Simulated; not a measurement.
**SnO: debugging inputs**

Aim, for SnO: alter the input in ways that users do by mistake, and trace each outcome to its cause.

Method: DFT PBE, scalar-relativistic, plane waves, PAW.

2 further runs of the same task are left out: 1 that didn't finish, 1 set aside as unsound or not needed. Runs told in other sessions of the task aren't counted.

**1. Starting point**

It takes space group Cmce (No. 64, orthorhombic). The conventional cell has a = 5.474 Å, b = 5.476 Å, c = 10.222 Å, α = 90.00°, β = 90.00°, γ = 90.00°. Sn (site symmetry m) is surrounded by 4 O at 2.25 to 2.26 Å. O (site symmetry 2) has 4 Sn at 2.25 to 2.26 Å in its first shell of neighbours.

As a file:

```
CELL_PARAMETERS angstrom
2.73691 -2.73780 0.00000
2.73691 2.73780 0.00000
0.00000 0.00000 10.22196
ATOMIC_POSITIONS crystal
Sn 0.73655 0.26345 0.86386
Sn 0.26345 0.73655 0.13614
Sn 0.76345 0.23655 0.36386
Sn 0.23655 0.76345 0.63614
O 0.26194 0.23806 0.25000
O 0.73806 0.76194 0.75000
O 0.23806 0.26194 0.75000
O 0.76194 0.73806 0.25000
```

Source of the structure: the Materials Project (structure only). It is taken as it stands there.

**2. The base input**

Contents of input.yaml:

```yaml
crystal:
  lattice:
    - [2.736912, -2.737796, 0.0]
    - [2.736912, 2.737796, 0.0]
    - [0.0, 0.0, 10.22196]
  atoms:
    - { symbol: Sn, position: [0.736547, 0.263453, 0.863858] }
    - { symbol: Sn, position: [0.263453, 0.736547, 0.136142] }
    - { symbol: Sn, position: [0.763453, 0.236547, 0.363858] }
    - { symbol: Sn, position: [0.236547, 0.763453, 0.636142] }
    - { symbol: O, position: [0.261944, 0.238056, 0.25] }
    - { symbol: O, position: [0.738056, 0.761944, 0.75] }
    - { symbol: O, position: [0.238056, 0.261944, 0.75] }
    - { symbol: O, position: [0.761944, 0.738056, 0.25] }
basis:
  ecutwfc: 420
kpoints:
  mp_grid: { grid: [10, 10, 4] }
hamiltonian:
  xc: pbe
scf:
  occupations: { method: gaussian, width: 0.02 }
output:
  forces: true
  stress: true
  eigenvalues: true
  populations: true
  write_density: true
  write_potential: true
  elf: true
  volumetric_format: npy
```


Besides its fault, a trial may differ from the base in small things (no populations, a cap on cycles, a coarser mesh, a wider smearing) that keep it short.

**3. Trial 1: an altered input**

Edit input.yaml of step 2 so:

```diff
@@ -22,2 +22,4 @@
   occupations: { method: gaussian, width: 0.02 }
+  max_iter: 12
+  convergence: { dr2_threshold: "1e-19 eV" }
 output:
@@ -26,6 +28 @@
   eigenvalues: true
-  populations: true
-  write_density: true
-  write_potential: true
-  elf: true
-  volumetric_format: npy
```

Launch:

```sh
$ dft run input.yaml --threads 2 --pin off --max-ram 5120MiB --backend cpu --events-out ev --progress --plain --runs-dir out
```

Output:

```text
Warning: RAYON_NUM_THREADS=2 ignored (pool sized by the plan → 2); use --threads N
Engine: dft, x86_64-unknown-linux-gnu
Pseudopotentials: kind: paw
Pseudopotential: Sn, paw, valence charge 14, recommended cutoff 420 eV (normal), Sn.paw
Pseudopotential: O, paw, valence charge 6, recommended cutoff 420 eV (normal), O.paw
Functional definition: PBE
  parameter kappa = 0.804
  parameter beta = 0.06672455060314922
  exchange = pbe_x(kappa = kappa, mu = beta*pi^2/3)
  correlation = pbe_c(beta = beta)
Crystal: 8 atoms, lattice volume = 153.188 Å³
Basis set: ecut = 420 eV, 3027 PW (Γ), exchange–correlation on 54×54×144 points (8 copies of the dense FFT grid, shifted against one another)
Bands: 48, of which v1, the nominal top of the filled ones, is band 40 counted from 1 (39 counted from 0)
Symmetry: 8 space group operations
Space group: Cmce (ITA 64), of the structure as read, at distance tolerance 5.4e-5 Å
k-points: 93 of 400
Non-local potential: Sn, projectors of the file, l = 0: 2, l = 1: 2, l = 2: 2, l = 3: 2
Non-local potential: O, projectors of the file, l = 0: 2, l = 1: 2, l = 2: 1
PAW form: soft (Blöchl's): semilocal exchange-correlation on the pseudo side does not see the compensation charge
PAW one-centre angular grid: Sn, 590 points (default); XC on 64 Gauss nodes
PAW one-centre angular grid: O, 110 points (default); XC on 64 Gauss nodes
Initial density: superposition of atomic densities (neutral atoms: chi_scale 0, normalization atom), corrected by the library's trained network
Initial wavefunctions: pseudopotential atomic-orbital guess
Functional: x = pbe(κ = 0.804, μ = 0.2195149727645171), c = pbe(β = 0.06672455060314922)
SCF iter   1: F=—  HF=-26366.799310 eV  |F-HF|=—  |Δ(HF+E_count)|=         —  Δρ=1.33e-3  dr2=2.28e-3  ethr=1.77e-3  ⟨swp⟩=6.4  Hψ=17589  notcnv=0  defer=3
preconditioner: auto → Resta (q_TF=auto, 2.448 Å⁻¹)  ε∞=3.3  [insulator: Δε(μ)=0.541 eV  Ē_g=17.827 eV  σ=0.020 eV  W_gap=1.00  n_scr=38 (ndim 8)  ℏωp=26.8 eV  f_vac=0.036  D(μ)=0.00/eV (n_scr^D=0)  ε∞_Penn≈3.3]
SCF iter   2: F=—  HF=-26366.801263 eV  |F-HF|=—  |Δ(HF+E_count)|=   1.95e-3  Δρ=8.63e-4  dr2=7.66e-4  ethr=2.85e-6  ⟨swp⟩=2.4  Hψ=9514  notcnv=0  defer=286
SCF iter   3: F=—  HF=-26366.802199 eV  |F-HF|=—  |Δ(HF+E_count)|=   9.36e-4  Δρ=4.11e-4  dr2=2.36e-4  ethr=9.58e-7  ⟨swp⟩=2.2  Hψ=6939  notcnv=0  defer=193
automatic band count: iteration 3 solves 47 bands in place of 48: the levels show a gap, and the empty bands left out lie too high to hold charge; the band table lists the bands solved (type scf.n_extra_bands for more)
SCF iter   4: F=—  HF=-26366.802228 eV  |F-HF|=—  |Δ(HF+E_count)|=   2.82e-5  Δρ=1.17e-4  dr2=3.03e-5  ethr=2.95e-7  ⟨swp⟩=2.0  Hψ=6016  notcnv=0  defer=193
SCF iter   5: F=—  HF=-26366.802140 eV  |F-HF|=—  |Δ(HF+E_count)|=   8.71e-5  Δρ=3.28e-5  dr2=1.69e-6  ethr=3.79e-8  ⟨swp⟩=2.6  Hψ=7061  notcnv=0  defer=193
SCF iter   6: F=—  HF=-26366.802143 eV  |F-HF|=—  |Δ(HF+E_count)|=   2.51e-6  Δρ=1.09e-5  dr2=1.88e-7  ethr=2.11e-9  ⟨swp⟩=2.7  Hψ=7330  notcnv=0  defer=193
SCF iter   7: F=—  HF=-26366.802143 eV  |F-HF|=—  |Δ(HF+E_count)|=   2.95e-7  Δρ=2.38e-6  dr2=7.78e-9  ethr=2.35e-10  ⟨swp⟩=2.2  Hψ=6185  notcnv=0  defer=193
SCF iter   8: F=—  HF=-26366.802143 eV  |F-HF|=—  |Δ(HF+E_count)|=   1.32e-8  Δρ=3.55e-7  dr2=1.88e-10  ethr=9.73e-12  ⟨swp⟩=2.0  Hψ=5824  notcnv=0  defer=193
SCF iter   9: F=—  HF=-26366.802143 eV  |F-HF|=—  |Δ(HF+E_count)|=  2.55e-10  Δρ=6.00e-8  dr2=8.11e-12  ethr=2.35e-13 (applied; sched 1.00e-12)  ⟨swp⟩=2.2  Hψ=6433  notcnv=0  defer=196
SCF iter  10: F=—  HF=-26366.802143 eV  |F-HF|=—  |Δ(HF+E_count)|=  1.46e-11  Δρ=2.24e-8  dr2=8.84e-13  ethr=1.00e-12  ⟨swp⟩=5.3  Hψ=14899  notcnv=0
SCF iter  11: F=—  HF=-26366.802143 eV  |F-HF|=—  |Δ(HF+E_count)|=  1.09e-11  Δρ=6.79e-9  dr2=6.69e-14  ethr=1.00e-12  ⟨swp⟩=1.0  Hψ=12638  notcnv=0
SCF iter  12: F=—  HF=-26366.802143 eV  |F-HF|=—  |Δ(HF+E_count)|=  3.64e-12  Δρ=2.24e-9  dr2=8.77e-15  ethr=1.00e-12  ⟨swp⟩=6.5  Hψ=25539  notcnv=0
automatic band count: iteration 12 solves 48 bands in place of 47: the SCF can't look for a level among the bands left out, or has no iteration left to take one in, so it keeps every band
Error: did not converge after 12 iterations: dr2 = 8.77e-15 (threshold 1.00e-19), under the density mixer `msr1`, which `scf.mixing.algorithm: auto` chose by the deck's other keys (type `scf.mixing.algorithm: msr1` to keep it); raise `scf.max_iter`, which need not help a stalled SCF, or adjust the mixing (`scf.mixing`) or, under a smearing, its width (`scf.occupations.width`, in either direction: another width is another result); this SCF holds its density and magnetisation to the symmetry operations that it keeps, and cannot end on a state that breaks one of them: if the state sought breaks one, re-run with `crystal.symmetry.detect: false`, without `crystal.symmetry.time_reversal: true`, on a non-collinear deck whose state breaks time reversal, with `crystal.symmetry.time_reversal: false` beside it (there exact exchange or a DFT+U term alone can polarise the run; a magnetic state wants starting moments), where the deck allows it (that run may end on another state, and need not converge either); this run sums exchange and correlation on more points than the dense box has (`basis.xc_grid`), where a deck that converges on the dense box may not converge: try another level (where the key is left out runs that use forces, runs that use the stress, dielectric runs by a finite field, finite-displacement phonons, runs of phonons.displacement_patterns under a GGA or a meta-GGA, phonons by method: dfpt, dielectric runs by the response, runs on support functions, runs on PAW files under a meta-GGA or a hybrid on one, runs at kind: all_electron or under a hybrid on a GGA, runs under a text's formulas of a gradient, and runs on PAW files that evaluate rPW86 or Becke's exchange or LYP's correlation can take a finer level, which can go by the root key accuracy; a number is taken as typed), or, where it is served, `1`, the dense box, on which forces and the stress change with where the atoms sit on the grid; a lower level also moves a field's Born charges, by the response (dielectric, § Limitations, in the input reference) or by a finite field; under a meta-GGA, try another mixer (`scf.mixing.algorithm: anderson` or `broyden`); mind that the stability of the state on which such a run converges can go unchecked at the default of `scf.lower_state_search`; see `basis.xc_grid`, Limitations — the other mixer that `auto` picks from is left to try (`scf.mixing.algorithm: broyden`); it can need more iterations, either can converge an SCF that the other leaves open, and the two can end on different states; the input reference at `scf.mixing.algorithm` says more, and from which start to try it
```

Run time: 72 s. Hardware: 2 threads of Intel Xeon at 2.50GHz (Skylake/Cascade Lake), shared host; peak memory 0.72 GiB.

**Diagnosis.** The run did not converge. The fault is an SCF threshold too tight for the iterations allowed. The residual can't fall so far within the iterations allowed. The cure is the default threshold.

**4. Trial 2: the input is changed**

Edit input.yaml of step 2 so:

```diff
@@ -14,2 +14,3 @@
     - { symbol: O, position: [0.761944, 0.738056, 0.25] }
+total_charge: 1
 basis:
@@ -21,3 +22,3 @@
 scf:
-  occupations: { method: gaussian, width: 0.02 }
+  occupations: { method: fixed }
 output:
@@ -26,6 +27 @@
   eigenvalues: true
-  populations: true
-  write_density: true
-  write_potential: true
-  elf: true
-  volumetric_format: npy
```

Launch:

```sh
$ dft run input.yaml --threads 2 --pin off --max-ram 5120MiB --backend cpu --events-out ev --progress --plain --runs-dir out
```

Output:

```text
Error: inconsistent input (scf.occupations.method, magnetization): a σ = 0 step fill (method: fixed, or a smearing width below the step floor) cannot realise an odd electron count (79) without a locked total moment — the per-k integer fill puts the same N_el/2 bands in each spin channel; set magnetization.spin_polarized: true with magnetization.spin_locking.lock_magnetization: hard and an odd magnetization.initial_magnetization (the unpaired electron then fills one channel), or use a smearing method with a finite width, such as fermi_dirac
```

Run time: 0.21 s. Hardware: 2 threads of Intel Xeon at 2.50GHz (Skylake/Cascade Lake), shared host; peak memory 0.084 GiB.

**Diagnosis.** The input was turned down. The fault is a charge on a gapped cell under fixed occupations. An odd number of electrons can't fill whole bands in two equal spin channels. Remedy: a smearing, or a spin lock.

(Part 1 of 2 ends here.)
